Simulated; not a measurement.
# GaAg3: single points about a listed cell

A set of self-consistent runs on GaAg3 under moves of single atoms, random distortions, swapped elements, distortions that keep the symmetry, other functionals, to map its energy surface near the listed cell.

Program: an electronic-structure code. Level of theory: DFT PBEsol, scalar-relativistic, plane waves, PAW. These are calculated values, not measurements.

### Step 1. The structure to begin with

It takes space group P-6m2 (No. 187, hexagonal). Conventional cell: a = 2.938 Å, b = 2.938 Å, c = 9.116 Å, α = 90.00°, β = 90.00°, γ = 120.00°. Ga (site symmetry -6m2) has 6 Ag at 2.78 Å and 6 Ga at 2.94 Å as nearest neighbours. Ag (site symmetry -6m2) is surrounded by 12 Ag at 2.90 to 2.94 Å. Ag (site symmetry 3m) is surrounded by 3 Ga at 2.78 Å and 9 Ag at 2.90 to 2.94 Å.

As a file:

```cif
data_structure
_symmetry_space_group_name_H-M 'P 1'
_symmetry_Int_Tables_number 1
_cell_length_a 2.9379
_cell_length_b 2.9379
_cell_length_c 9.1161
_cell_angle_alpha 90.000
_cell_angle_beta 90.000
_cell_angle_gamma 120.000
_cell_volume 68.14
loop_
_atom_site_label
_atom_site_type_symbol
_atom_site_fract_x
_atom_site_fract_y
_atom_site_fract_z
_atom_site_occupancy
Ga1 Ga 0.66667 0.33333 0.00000 1
Ag1 Ag 0.66667 0.33333 0.50000 1
Ag2 Ag 0.33333 0.66667 0.24192 1
Ag3 Ag 0.33333 0.66667 0.75808 1
```

The structure comes from the Materials Project (structure only).

### Step 2. Functional and cell changed: LDA

What differs from the listed cell: strain xx, yy, zz, yz, xz, xy = -0.9, -0.9, -0.9, +0.0, +0.0, +0.0 %.

Input file input.yaml:

```yaml
crystal:
  lattice:
    - [2.9115135997, 0.0, 0.0]
    - [-1.4557567999, 2.5214447409, 0.0]
    - [0.0, 0.0, 9.0343632096]
  atoms:
    - { symbol: Ga, position: [0.66666667, 0.33333333, 0.0] }
    - { symbol: Ag, position: [0.66666667, 0.33333333, 0.5] }
    - { symbol: Ag, position: [0.33333333, 0.66666667, 0.24192345] }
    - { symbol: Ag, position: [0.33333333, 0.66666667, 0.75807655] }
basis:
  ecutwfc: 420
kpoints:
  mp_grid: { grid: [18, 18, 6] }
hamiltonian:
  xc: lda
scf:
  occupations: { method: gaussian, width: 0.1 }
output:
  forces: true
  stress: true
  eigenvalues: true
```

Standard output (excerpt; [...] marks lines left out):

```text
Warning: RAYON_NUM_THREADS=1 ignored (pool sized by the plan → 1); use --threads N
[...]
Pseudopotentials: kind: paw
Pseudopotential: Ga, paw, valence charge 13, recommended cutoff 420 eV (normal), Ga.paw
Pseudopotential: Ag, paw, valence charge 19, recommended cutoff 420 eV (normal), Ag.paw
Functional definition: SPW92
[...]
Crystal: 4 atoms, lattice volume = 66.323 Å³
Basis set: ecut = 420 eV, 1267 PW (Γ)
Bands: 42, of which v1, the nominal top of the filled ones, is band 35 counted from 1 (34 counted from 0)
Symmetry: 12 space group operations
Space group: P-6m2 (ITA 187), of the structure as read, at distance tolerance 4.0e-5 Å
k-points: 148 of 1944 (time reversal used)
[...]
SCF iter   1: F=—  HF=-26081.545158 eV  |F-HF|=—  |Δ(HF+E_count)|=         —  Δρ=1.24e-2  dr2=8.31e-2  ethr=1.77e-3  ⟨swp⟩=5.7  Hψ=20456  notcnv=0  defer=75
[...]
SCF iter   9: F=-26081.521208 eV  HF=-26081.521208 eV  |F-HF|=1.76e-8  |Δ(HF+E_count)|=   4.67e-8  Δρ=3.31e-6  dr2=2.09e-8  ethr=1.43e-10  ⟨swp⟩=8.3  Hψ=22169  notcnv=0
[...]
SCF converged after 9 iterations
Free energy (F): -26081.521208 eV
[...]
E sigma→0 (E₀):  -26081.518658 eV
Entropy (-TS):   -0.005100 eV (-1.275 meV/atom)
Fermi energy:    16.184897 eV
[...]
--- Forces (eV/Å), atoms counted from 1 ---
  atom   1  Ga    -0.00000000    -0.00000000     0.00000000
  atom   2  Ag     0.00000000     0.00000000     0.00000000
  atom   3  Ag     0.00000000     0.00000000     0.00334671
  atom   4  Ag     0.00000000     0.00000000    -0.00334671
[...]
--- Stress (GPa, compression-positive) ---
       -5.057038      -0.000000       0.000000
       -0.000000      -5.057038       0.000000
        0.000000       0.000000      -4.400329
  P = ⅓ Tr σ = -4.8381 GPa (-48.381 kbar)
--- Band table (eV; the first three rows and the last of 148) ---
[...]
```

It took 28 s on 1 thread of an Arm CPU, shared host; peak memory 0.51 GiB.

### Step 3. A distortion that keeps the symmetry

Against the listed cell: strain xx, yy, zz, yz, xz, xy = +3.6, +3.6, +0.6, +0.0, +0.0, +0.0 %; atoms moved by 0.15 Å root mean square, at most 0.21 Å.

Input file input.yaml:

```yaml
crystal:
  lattice:
    - [3.0438057174, 0.0, 0.0]
    - [-1.5219028588, 2.6360130755, 0.0]
    - [0.0, 0.0, 9.1713787177]
  atoms:
    - { symbol: Ga, position: [0.66666667, 0.33333333, 0.0] }
    - { symbol: Ag, position: [0.66666667, 0.33333333, 0.5] }
    - { symbol: Ag, position: [0.33333333, 0.66666667, 0.2651934033] }
    - { symbol: Ag, position: [0.33333333, 0.66666667, 0.7348065967] }
basis:
  ecutwfc: 420
kpoints:
  mp_grid: { grid: [18, 18, 6] }
hamiltonian:
  xc: pbesol
scf:
  occupations: { method: gaussian, width: 0.1 }
output:
  forces: true
  stress: true
  eigenvalues: true
```

Standard output (excerpt; [...] marks lines left out):

```text
Warning: RAYON_NUM_THREADS=1 ignored (pool sized by the plan → 1); use --threads N
[...]
[... 3 set-up lines as earlier in the session ...]
Functional definition: PBEsol
[...]
Crystal: 4 atoms, lattice volume = 73.587 Å³
Basis set: ecut = 420 eV, 1435 PW (Γ), exchange–correlation on 48×48×128 points (8 copies of the dense FFT grid, shifted against one another)
Bands: 42, of which v1, the nominal top of the filled ones, is band 35 counted from 1 (34 counted from 0)
[... 1 set-up line as earlier in the session ...]
Space group: P-6m2 (ITA 187), of the structure as read, at distance tolerance 4.2e-5 Å
k-points: 148 of 1944 (time reversal used)
[...]
SCF iter   1: F=—  HF=-26309.682218 eV  |F-HF|=—  |Δ(HF+E_count)|=         —  Δρ=7.93e-3  dr2=5.87e-2  ethr=1.77e-3  ⟨swp⟩=5.5  Hψ=20129  notcnv=0  defer=68
[...]
SCF iter   9: F=-26309.668261 eV  HF=-26309.668261 eV  |F-HF|=8.31e-9  |Δ(HF+E_count)|=   4.67e-8  Δρ=3.16e-6  dr2=1.24e-8  ethr=1.43e-10  ⟨swp⟩=8.5  Hψ=24128  notcnv=0
[...]
SCF converged after 9 iterations
Free energy (F): -26309.668261 eV
[...]
E sigma→0 (E₀):  -26309.664450 eV
Entropy (-TS):   -0.007624 eV (-1.906 meV/atom)
Fermi energy:    14.238458 eV
[...]
--- Forces (eV/Å), atoms counted from 1 ---
  atom   1  Ga     0.00000000     0.00000000     0.00000000
  atom   2  Ag     0.00000000     0.00000000    -0.00000000
  atom   3  Ag     0.00000000     0.00000000    -0.85963372
  atom   4  Ag    -0.00000000     0.00000000     0.85963372
[...]
--- Stress (GPa, compression-positive) ---
       -7.706280       0.000000       0.000000
        0.000000      -7.706280      -0.000000
        0.000000      -0.000000      -2.701178
  P = ⅓ Tr σ = -6.0379 GPa (-60.379 kbar)
--- Band table (eV; the first three rows and the last of 148) ---
[...]
```

Run time: 32 s. Hardware: 1 thread of an Arm CPU, shared host; peak memory 0.55 GiB.

### Step 4. One atom moved

Against the listed cell: atom 4 (Ag) moved by 0.09 Å.

Input file input.yaml:

```yaml
crystal:
  lattice:
    - [2.9378662601, 0.0, 0.0]
    - [-1.4689331301, 2.5442668142, 0.0]
    - [0.0, 0.0, 9.11613494]
  atoms:
    - { symbol: Ga, position: [0.66666667, 0.33333333, 0.0] }
    - { symbol: Ag, position: [0.66666667, 0.33333333, 0.5] }
    - { symbol: Ag, position: [0.33333333, 0.66666667, 0.24192345] }
    - { symbol: Ag, position: [0.3510201543, 0.7020403185, 0.75807655] }
basis:
  ecutwfc: 420
kpoints:
  mp_grid: { grid: [15, 15, 4] }
hamiltonian:
  xc: pbesol
scf:
  occupations: { method: gaussian, width: 0.1 }
output:
  forces: true
  stress: true
  eigenvalues: true
```

Standard output (excerpt; [...] marks lines left out):

```text
Warning: RAYON_NUM_THREADS=1 ignored (pool sized by the plan → 1); use --threads N
[...]
[... 4 set-up lines as earlier in the session ...]
[...]
Crystal: 4 atoms, lattice volume = 68.141 Å³
Basis set: ecut = 420 eV, 1303 PW (Γ), exchange–correlation on 40×40×128 points (8 copies of the dense FFT grid, shifted against one another)
Bands: 42, of which v1, the nominal top of the filled ones, is band 35 counted from 1 (34 counted from 0)
Symmetry: 2 space group operations
Space group: Cm (ITA 8), of the structure as read, at distance tolerance 4.1e-5 Å
k-points: 248 of 900 (time reversal used)
[...]
SCF iter   1: F=—  HF=-26310.066654 eV  |F-HF|=—  |Δ(HF+E_count)|=         —  Δρ=8.80e-3  dr2=5.57e-2  ethr=1.77e-3  ⟨swp⟩=5.7  Hψ=34321  notcnv=0  defer=131
[...]
SCF iter   9: F=-26310.051957 eV  HF=-26310.051957 eV  |F-HF|=1.38e-8  |Δ(HF+E_count)|=   7.30e-8  Δρ=3.70e-6  dr2=1.84e-8  ethr=1.43e-10  ⟨swp⟩=7.2  Hψ=42578  notcnv=0
[...]
SCF converged after 9 iterations
Free energy (F): -26310.051957 eV
[...]
E sigma→0 (E₀):  -26310.048795 eV
Entropy (-TS):   -0.006326 eV (-1.581 meV/atom)
Fermi energy:    15.772289 eV
[...]
--- Forces (eV/Å), atoms counted from 1 ---
  atom   1  Ga    -0.00000000     0.04998186     0.01021744
  atom   2  Ag    -0.00000000     0.05238979    -0.00993251
  atom   3  Ag    -0.00000000     0.00461893     0.00845524
  atom   4  Ag     0.00000000    -0.10699108    -0.00873997
[...]
--- Stress (GPa, compression-positive) ---
       -3.326743      -0.000000      -0.000000
       -0.000000      -2.905216       0.041737
       -0.000000       0.041737      -3.402626
  P = ⅓ Tr σ = -3.2115 GPa (-32.115 kbar)
--- Band table (eV; the first three rows and the last of 248) ---
[...]
```

Run time: 52 s. Hardware: 1 thread of an Arm CPU, shared host; peak memory 0.69 GiB.

Sizes of the forces (eV/Å): Ga1 0.05, Ag2 0.05, Ag3 0.01, Ag4 0.11.

### Step 5. One element swapped, cell strained: Ag → Nb, first probe

The change: Nb takes all sites of Ag, and lengths are scaled by 1.061 as a first guess of the size; strain xx, yy, zz, yz, xz, xy = -2.6, -2.6, -5.6, +0.0, +0.0, +0.0 %; atoms moved by 0.10 Å root mean square, at most 0.14 Å.

Input file input.yaml:

```yaml
crystal:
  lattice:
    - [3.0370530134, 0.0, 0.0]
    - [-1.5185265067, 2.6301650623, 0.0]
    - [0.0, 0.0, 9.1336332055]
  atoms:
    - { symbol: Ga, position: [0.66666667, 0.33333333, 0.0] }
    - { symbol: Nb, position: [0.66666667, 0.33333333, 0.5] }
    - { symbol: Nb, position: [0.33333333, 0.66666667, 0.2264101478] }
    - { symbol: Nb, position: [0.33333333, 0.66666667, 0.7735898522] }
basis:
  ecutwfc: 420
kpoints:
  mp_grid: { grid: [6, 6, 2] }
hamiltonian:
  xc: pbesol
scf:
  occupations: { method: gaussian, width: 0.1 }
output:
  forces: true
  stress: true
  eigenvalues: true
```

Standard output (excerpt; [...] marks lines left out):

```text
[...]
SCF converged after 7 iterations
Free energy (F): -17228.861143 eV
[...]
E sigma→0 (E₀):  -17228.848277 eV
Entropy (-TS):   -0.025732 eV (-6.433 meV/atom)
Fermi energy:    15.678215 eV
[...]
--- Forces (eV/Å), atoms counted from 1 ---
  atom   1  Ga    -0.00000000    -0.00000000    -0.00000000
  atom   2  Nb     0.00000000     0.00000000    -0.00000000
  atom   3  Nb    -0.00000000    -0.00000000     1.06303036
  atom   4  Nb    -0.00000000    -0.00000000    -1.06303036
[...]
--- Stress (GPa, compression-positive) ---
      -11.954747      -0.000000       0.000000
       -0.000000     -11.954747       0.000000
        0.000000       0.000000       4.675971
  P = ⅓ Tr σ = -6.4112 GPa (-64.112 kbar)
--- Band table (eV; the first three rows and the last of 14) ---
[...]
```

It took 2.3 s on 1 thread of an Arm CPU, shared host; peak memory 0.31 GiB.

### Step 6. One element swapped, cell strained: Ag → Nb

Edit input.yaml of step 5 so:

```diff
@@ -13,3 +13,3 @@
 kpoints:
-  mp_grid: { grid: [6, 6, 2] }
+  mp_grid: { grid: [15, 15, 6] }
 hamiltonian:
```

Standard output (excerpt; [...] marks lines left out):

```text
Warning: RAYON_NUM_THREADS=1 ignored (pool sized by the plan → 1); use --threads N
[...]
[... 2 set-up lines as earlier in the session ...]
Pseudopotential: Nb, paw, valence charge 13, recommended cutoff 420 eV (normal), Nb.paw
[... 1 set-up line as earlier in the session ...]
[...]
Crystal: 4 atoms, lattice volume = 72.959 Å³
Basis set: ecut = 420 eV, 1411 PW (Γ), exchange–correlation on 48×48×128 points (8 copies of the dense FFT grid, shifted against one another)
Bands: 32, of which v1, the nominal top of the filled ones, is band 26 counted from 1 (25 counted from 0)
[... 2 set-up lines as earlier in the session ...]
k-points: 108 of 1350 (time reversal used)
[...]
SCF iter   1: F=—  HF=-17228.821388 eV  |F-HF|=—  |Δ(HF+E_count)|=         —  Δρ=6.18e-3  dr2=6.04e-2  ethr=1.77e-3  ⟨swp⟩=5.3  Hψ=14148  notcnv=0
[...]
SCF iter   7: F=-17228.816516 eV  HF=-17228.816516 eV  |F-HF|=6.47e-9  |Δ(HF+E_count)|=   2.57e-8  Δρ=3.22e-6  dr2=1.07e-8  ethr=1.92e-10  ⟨swp⟩=6.1  Hψ=11595  notcnv=0
[...]
SCF converged after 7 iterations
Free energy (F): -17228.816516 eV
[...]
E sigma→0 (E₀):  -17228.802716 eV
Entropy (-TS):   -0.027600 eV (-6.900 meV/atom)
Fermi energy:    15.616504 eV
[...]
--- Forces (eV/Å), atoms counted from 1 ---
  atom   1  Ga    -0.00000000    -0.00000000    -0.00000000
  atom   2  Nb     0.00000000     0.00000000     0.00000000
  atom   3  Nb    -0.00000000    -0.00000000     0.99261029
  atom   4  Nb    -0.00000000    -0.00000000    -0.99261029
[...]
--- Stress (GPa, compression-positive) ---
      -11.457054      -0.000000       0.000000
       -0.000000     -11.457054       0.000000
        0.000000       0.000000       5.208259
  P = ⅓ Tr σ = -5.9019 GPa (-59.019 kbar)
--- Band table (eV; the first three rows and the last of 108) ---
[...]
```

Wall time 16 s (1 thread of an Arm CPU, shared host); peak memory 0.44 GiB.

### Step 7. Random moves and strain, cell strained

The change: strain xx, yy, zz, yz, xz, xy = +1.3, +5.0, +3.6, +0.6, -1.1, -0.5 %; atoms moved by 0.15 Å root mean square, at most 0.17 Å.

Input file input.yaml:

```yaml
crystal:
  lattice:
    - [2.9750302683, -0.014454302, -0.0317289556]
    - [-1.5000329269, 2.6776387138, 0.0320205721]
    - [-0.0984542574, 0.0578874569, 9.4417632801]
  atoms:
    - { symbol: Ga, position: [0.6012286671, 0.3074791233, -0.0040686102] }
    - { symbol: Ag, position: [0.6548276656, 0.2835547457, 0.5091595836] }
    - { symbol: Ag, position: [0.374048844, 0.7199275934, 0.2454172552] }
    - { symbol: Ag, position: [0.369898227, 0.6890385375, 0.7494917714] }
basis:
  ecutwfc: 420
kpoints:
  mp_grid: { grid: [14, 14, 4] }
hamiltonian:
  xc: pbesol
scf:
  occupations: { method: gaussian, width: 0.1 }
output:
  forces: true
  stress: true
  eigenvalues: true
  populations: true
```

Standard output (excerpt; [...] marks lines left out):

```text
Warning: RAYON_NUM_THREADS=1 ignored (pool sized by the plan → 1); use --threads N
[...]
[... 4 set-up lines as earlier in the session ...]
[...]
Crystal: 4 atoms, lattice volume = 74.998 Å³
Basis set: ecut = 420 eV, 1447 PW (Γ), exchange–correlation on 40×48×128 points (8 copies of the dense FFT grid, shifted against one another)
Bands: 42, of which v1, the nominal top of the filled ones, is band 35 counted from 1 (34 counted from 0)
Symmetry: 1 space group operations
Space group: P1 (ITA 1), of the structure as read, at distance tolerance 4.2e-5 Å
k-points: 396 of 784 (time reversal used)
[...]
SCF converged after 9 iterations
Free energy (F): -26309.711174 eV
[...]
E sigma→0 (E₀):  -26309.709108 eV
Entropy (-TS):   -0.004133 eV (-1.033 meV/atom)
Fermi energy:    13.832388 eV
[...]
--- Forces (eV/Å), atoms counted from 1 ---
  atom   1  Ga     0.06614375     0.05214706     0.07622950
  atom   2  Ag    -0.02026574     0.21824727    -0.45861833
  atom   3  Ag    -0.01012264    -0.11145861     0.04119522
  atom   4  Ag    -0.03575593    -0.15893673     0.34117590
[...]
--- Stress (GPa, compression-positive) ---
       -8.926568       0.282550       0.466023
        0.282550      -9.665112      -0.659787
        0.466023      -0.659787      -7.887575
  P = ⅓ Tr σ = -8.8264 GPa (-88.264 kbar)
--- Band table (eV; the first three rows and the last of 396) ---
[...]
--- Löwdin populations: 4 sites ---
  site symbol       q [e]
     0     Ga     13.5183
     1     Ag     18.8525
     2     Ag     18.6508
     3     Ag     18.6382
  spilling = 0.004859 (of n_electrons = 70.000000)
```

It took 1.9 min on 1 thread of an Arm CPU, shared host; peak memory 0.97 GiB.

Per atom:

```csv
atom,Löwdin electrons
Ga1,13.52
Ag2,18.85
Ag3,18.65
Ag4,18.64
```

The Löwdin counts miss 0.34 of the 70 electrons, which the atomic orbitals do not span, so they are no charges.

Sizes of the forces (eV/Å): Ga1 0.11, Ag2 0.51, Ag3 0.12, Ag4 0.38.

### Step 8. All points side by side

```
step                                         case  energy (meV/atom)  pressure (GPa)  largest force (eV/Å)  gap on the mesh (eV)
   2             functional and cell changed: LDA                n/a            -4.8                  0.00                  0.00
   3         a distortion that keeps the symmetry               +0.0            -6.0                  0.86                  0.00
   4                               one atom moved             -96.1*            -3.2                  0.11                  0.00
   6  one element swapped, cell strained: Ag → Nb                n/a            -5.9                  0.99                  0.00
   7       random moves and strain, cell strained             -11.2*            -8.8                  0.51                  0.00
```

Energies are counted from step 3, with the smearing taken to zero; a star marks another k mesh, which can shift energies by itself, so starred rows don't rank against the others. Other atoms or functionals have another zero of energy (n/a). A gap of 0.00 means none on the mesh at this level.

What this shows: Among the distorted cells of the listed formula and level the largest force, 0.86 eV/Å, comes in step 3, shared by 2 atoms. The distorted cells of the listed formula and level show no gap on the mesh.
